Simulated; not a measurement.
**ScPt: response to strain**

ScPt is deformed so: equal xy, yz and zx engineering shear strains of +1 %. What stress and forces result, by LAPW, PAW and all-electron datasets made for the crystal?

Program: an electronic-structure code. Level of theory: DFT PBE, scalar-relativistic. These are calculated values, not measurements.

### 1 Starting point

It takes space group Pm-3m (No. 221, cubic). The conventional cell has a = 3.270 Å, b = 3.270 Å, c = 3.270 Å, α = 90.00°, β = 90.00°, γ = 90.00°. Sc (site symmetry m-3m) has 8 Pt at 2.83 Å in its first shell of neighbours. Pt (site symmetry m-3m) is surrounded by 8 Sc at 2.83 Å.

Structure file:

```xyz
2
Lattice="3.2700 0.0000 0.0000 0.0000 3.2700 0.0000 0.0000 0.0000 3.2700" Properties=species:S:1:pos:R:3 pbc="T T T"
Sc    1.6350    1.6350    1.6350
Pt    0.0000    0.0000    0.0000
```

Atoms are numbered in the order of the input: Sc1, Pt2.

### 2 After the deformation

Space group Pm-3m before, R-3m after.

### 3 LAPW, all electrons

Contents of input.yaml:

```yaml
crystal:
  lattice:
    - [3.27, 0.01635, 0.01635]
    - [0.01635, 3.27, 0.01635]
    - [0.01635, 0.01635, 3.27]
  atoms:
    - { symbol: Sc, position: [0.5, 0.5, 0.5] }
    - { symbol: Pt, position: [0.0, 0.0, 0.0] }
kpoints:
  mp_grid: { grid: [10, 10, 10] }
scf:
  occupations: { method: fermi_dirac, width: 0.05 }
hamiltonian:
  xc: pbe
  pseudopotentials: { kind: all_electron, lapw: { basis_error: 0.00025 } }
output:
  forces: true
  stress: true
  eigenvalues: true
```

Run with:

```sh
> dft run input.yaml --threads 1 --pin off --max-ram 2048MiB --backend cpu --events-out ev --progress --plain --runs-dir out
```

The program printed, shortened:

```text
LAPW: plane waves up to 8.538 Å⁻¹, error target 2.5e-4 eV per atom; small_component_spin mean_spin; Sc in spheres of 1.367 Å, 17 of its electrons in bands, Dirac shells []; Pt in spheres of 1.456 Å, 42 of its electrons in bands, Dirac shells []
[...]
Pseudopotentials: kind: all_electron
Pseudopotential: Sc, LAPW, valence charge 17, Koelling and Harmon's equation, gaussian nucleus
Pseudopotential: Pt, LAPW, valence charge 42, Koelling and Harmon's equation, gaussian nucleus
Functional definition: PBE
[...]
Crystal: 2 atoms, lattice volume = 34.963 Å³
Basis set: ecut = 277.739537696615 eV, 365 PW (Γ), exchange–correlation at level 2
Bands: 36, of which v1, the nominal top of the filled ones, is band 30 counted from 1 (29 counted from 0)
Symmetry: 12 space group operations
Space group: R-3m (ITA 166), of the structure as read, at distance tolerance 3.3e-5 Å
k-points: 116 of 1000
[...]
SCF iter   1: F=—  HF=-521755.989806 eV  |F-HF|=—  |Δ(HF+E_count)|=         —  Δρ=3.41e-2  dr2=4.15e-1  ethr=7.02e-4  ⟨swp⟩=2.2  Hψ=26481  notcnv=0
[...]
the basis was enlarged: its passes take 352.2 KiB over the memory plan, 1 of 1 planned eigensolver slots
[...]
SCF iter  11: F=-521755.283129 eV  HF=-521755.283129 eV  |F-HF|=2.33e-10  |Δ(HF+E_count)|=   2.86e-8  Δρ=3.66e-6  dr2=5.25e-9  ethr=1.90e-10  ⟨swp⟩=2.0  Hψ=12511  notcnv=0
[...]
SCF converged after 11 iterations
Free energy (F): -521755.283129 eV
[...]
E sigma→0 (E₀):  -521755.276020 eV
Entropy (-TS):   -0.014219 eV (-7.109 meV/atom)
Fermi energy:    19.829149 eV
[...]
--- Forces (eV/Å), atoms counted from 1 ---
  atom   1  Sc     0.00000000     0.00000000     0.00000000
  atom   2  Pt     0.00000000    -0.00000000     0.00000000
[...]
--- Stress (GPa, compression-positive) ---
        4.730572      -0.536581      -0.536581
       -0.536581       4.730572      -0.536581
       -0.536581      -0.536581       4.730572
  P = ⅓ Tr σ = 4.7306 GPa (47.306 kbar)
--- Band table (eV; the first three rows and the last of 116) ---
[...]
```

It took 51 s on 1 thread of Arm Neoverse V1, shared host; peak memory 0.61 GiB.

This run gives: pressure 4.73 GPa; no gap.

### 4 PAW with frozen cores

Changes to input.yaml since step 3:

```diff
@@ -14,3 +14,3 @@
   xc: pbe
-  pseudopotentials: { kind: all_electron, lapw: { basis_error: 0.00025 } }
+  pseudopotentials: { kind: paw }
 output:
@@ -19 +19,2 @@
   eigenvalues: true
+  efg: { contact_densities: true }
```

Run with:

```sh
> dft run input.yaml --threads 1 --pin off --max-ram 2048MiB --backend cpu --events-out ev --progress --plain --runs-dir out
```

The program printed, shortened:

```text
Pt: output.efg is read without spin–orbit coupling, which moves field gradients at and beside such atoms by some per cent and up to a factor of two; PAW files take it under magnetization.noncollinear and magnetization.spin_orbit
[...]
Pseudopotentials: kind: paw
Pseudopotential: Sc, paw, valence charge 11, recommended cutoff 420 eV (normal)
Pseudopotential: Pt, paw, valence charge 18, recommended cutoff 420 eV (normal)
Functional definition: PBE
[...]
Crystal: 2 atoms, lattice volume = 34.963 Å³
Basis set: ecut = 420 eV, 703 PW (Γ), exchange–correlation on 48×48×48 points (8 copies of the dense FFT grid, shifted against one another)
Bands: 19, of which v1, the nominal top of the filled ones, is band 15 counted from 1 (14 counted from 0)
Symmetry: 12 space group operations
Space group: R-3m (ITA 166), of the structure as read, at distance tolerance 3.3e-5 Å
k-points: 116 of 1000
[...]
  atom   1  Sc     0.00000000    -0.00000000     0.00000000
  atom   2  Pt     0.00000000    -0.00000000     0.00000000
[...]
--- Stress (GPa, compression-positive) ---
        4.721188      -0.536207      -0.536207
       -0.536207       4.721188      -0.536207
       -0.536207      -0.536207       4.721188
  P = ⅓ Tr σ = 4.7212 GPa (47.212 kbar)
--- PAW observables at the nuclei: V_zz in 10²¹ V/m², potentials from the cell's mean, atoms counted from 1 ---
  atom   1  Sc V_zz =    +0.120205   η = 0.0000   by run symmetry: allowed
            electrostatic potential = -2378.346949 V   contact ρ = 48561.023603 e/Å³
  atom   2  Pt V_zz =    -1.798781   η = 0.0000   by run symmetry: allowed
            electrostatic potential = -16119.933816 V   contact ρ = 12084751.336769 e/Å³
--- Band table (eV; the first three rows and the last of 116) ---
  k-point 0: bands = ["-81.4177", "-35.6318", "-35.6318", "-35.6184", "-32.6326", "-11.1578", "-11.1578", "-11.1543", "9.1117", "11.9824", "11.9824", "14.3344", "14.3344", "14.4402", "18.6779", "18.6779", "20.5958", "20.6945", "20.6945"]
[...]
```

It took 5.6 s on 1 thread of Arm Neoverse V1, shared host; peak memory 0.42 GiB.

This run gives: pressure 4.72 GPa; no gap; Vzz Sc1 0.12 (η = 0.00), Pt2 -1.80 (η = 0.00) (10²¹ V/m²).

### 5 All-electron PAW on datasets made for the crystal

Changes to input.yaml since step 4:

```diff
@@ -14,3 +14,3 @@
   xc: pbe
-  pseudopotentials: { kind: paw }
+  pseudopotentials: { kind: all_electron, datasets: crystal }
 output:
```

Run with:

```sh
> dft run input.yaml --threads 1 --pin off --max-ram 2048MiB --backend cpu --events-out ev --progress --plain --runs-dir out
```

The program printed, shortened:

```text
[...]
band count auto-derived: 21 (N_el = 29.0; filled up to band 15; 19 by the electrons, moments and atoms)
Pt: output.efg is read without spin–orbit coupling, which moves field gradients at and beside such atoms by some per cent and up to a factor of two; PAW files take it under magnetization.noncollinear and magnetization.spin_orbit
[...]
Pseudopotentials: kind: all_electron
Pseudopotential: Sc, paw, valence charge 11, recommended cutoff 260 eV (normal), Koelling and Harmon's equation, gaussian nucleus
Pseudopotential: Pt, paw, valence charge 18, recommended cutoff 260 eV (normal), Koelling and Harmon's equation, gaussian nucleus
Functional definition: PBE
[...]
Crystal: 2 atoms, lattice volume = 34.963 Å³
Basis set: ecut = 260 eV, 341 PW (Γ), exchange–correlation on 36×36×36 points (8 copies of the dense FFT grid, shifted against one another)
[...]
  atom   1  Sc     0.00000000     0.00000000     0.00000000
  atom   2  Pt     0.00000000    -0.00000000     0.00000000
[...]
--- Stress (GPa, compression-positive) ---
        4.732244      -0.536509      -0.536509
       -0.536509       4.732244      -0.536509
       -0.536509      -0.536509       4.732244
  P = ⅓ Tr σ = 4.7322 GPa (47.322 kbar)
--- PAW observables at the nuclei: V_zz in 10²¹ V/m², potentials from the cell's mean, atoms counted from 1 ---
  atom   1  Sc V_zz =    +0.124734   η = 0.0000   by run symmetry: allowed
            electrostatic potential = -2378.258182 V   contact ρ = 48606.813526 e/Å³
  atom   2  Pt V_zz =    -1.829754   η = 0.0000   by run symmetry: allowed
            electrostatic potential = -16120.027680 V   contact ρ = 12077820.511578 e/Å³
--- Band table (eV; the first three rows and the last of 116) ---
  k-point 0: bands = ["-78.8253", "-33.0376", "-33.0376", "-33.0250", "-30.0461", "-8.5706", "-8.5706", "-8.5671", "11.6992", "14.5709", "14.5709", "16.9242", "16.9242", "17.0297", "21.2673", "21.2673", "23.1851", "23.2839", "23.2839"]
[...]
```

Wall time 17 s (1 thread of Arm Neoverse V1, shared host); peak memory 0.55 GiB.

Result: pressure 4.73 GPa; no gap; Vzz Sc1 0.12 (η = 0.00), Pt2 -1.83 (η = 0.00) (10²¹ V/m²).

### 6 Stress and forces compared

Stress (GPa, compression positive):

```tsv
method	xx	yy	zz	yz	xz	xy
LAPW	4.73	4.73	4.73	-0.54	-0.54	-0.54
PAW	4.72	4.72	4.72	-0.54	-0.54	-0.54
crystal datasets	4.73	4.73	4.73	-0.54	-0.54	-0.54
```

| method | pressure (GPa) | Vzz Sc1 (10²¹ V/m²) | Vzz Pt2 (10²¹ V/m²) | SCF cycles, by the record's count | time |
| --- | --- | --- | --- | --- | --- |
| LAPW | 4.73 | – | – | 11 | 51 s |
| PAW | 4.72 | 0.12 | -1.80 | 6 | 5.6 s |
| crystal datasets | 4.73 | 0.12 | -1.83 | 10 | 17 s |

### 7 Outcome

| quantity | value |
| --- | --- |
| pressure | LAPW 4.73, PAW 4.72, crystal datasets 4.73 GPa |
| largest shear or deviatoric stress (LAPW) | 0.54 GPa |

The largest part of the stress beyond the pressure is 0.54 GPa in size; the atoms are carried along and not relaxed. No run of the undeformed cell stands beside it, so pressure and stress hold what the given cell had before the change, as far as its symmetry allows. PAW: stress within 0.01 GPa of LAPW. Crystal datasets: stress within 0.01 GPa of LAPW. Spin-orbit coupling is left out, though the cell holds Pt; in elements this heavy it can shift bands and gaps by tenths of an eV.
